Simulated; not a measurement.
Cu3O2:

```xyz
5
Lattice="-2.0230 2.0230 3.6736 2.0230 -2.0230 3.6736 2.0230 2.0230 -3.6736" Properties=species:S:1:pos:R:3 pbc="T T T"
Cu    0.0000    0.0000    0.0000
Cu    0.0000    2.0230    1.8368
Cu    2.0230    0.0000    1.8368
O     0.0000    2.0230    0.0000
O     2.0230    0.0000    0.0000
```

The cell comes from a database or a generator and needn't be the stable form of this composition.

Base run:

| Property | Result |
| --- | --- |
| Program | unnamed code |
| Functional | PBEsol |
| Potentials or basis | built-in PAW |
| Cutoff | 420 eV (not typed: the program's choice for these potentials) |
| k mesh | 8 × 8 × 8 |
| Occupations | fermi-dirac, width 0.05 eV |
| Spin | no spin polarisation |

Its results: band gap on the k mesh none (metal or under the smearing width); pressure -6.2 GPa.

Problem. The run is repeated on the same cell with these changes: functional from PBEsol to PBE; k mesh from 8 × 8 × 8 to 9 × 9 × 9. What comes out?

Solution. Band gap on the k mesh none (metal or under the smearing width); pressure 0.7 GPa.

Several settings changed at once, so the effect can't be laid on one alone.

Caveats: an odd number of electrons without spin polarisation forces a metal; a magnetic or distorted state may lie lower; the run has no spin polarisation; semilocal functionals often make such compounds metallic where correlation or magnetic order opens a gap, which also shifts bond lengths; the PAW data sets come from PBE, with cores solved anew for the run's functional, which leaves a small shift of forces and pressure (some runs).

Timing: of two timed runs behind this (inputs of 5 atoms), the shorter took 13 s of wall time and the longer 14 s, on 2 threads of Arm Neoverse V1. Of these: PBE band structure, 14 s. Launch command: `dft run input.yaml --threads 2 --pin off --max-ram 5632MiB --backend cpu --events-out ev --progress --plain --runs-dir out`. The hosts were shared, so the times are rough. The program was a development build.
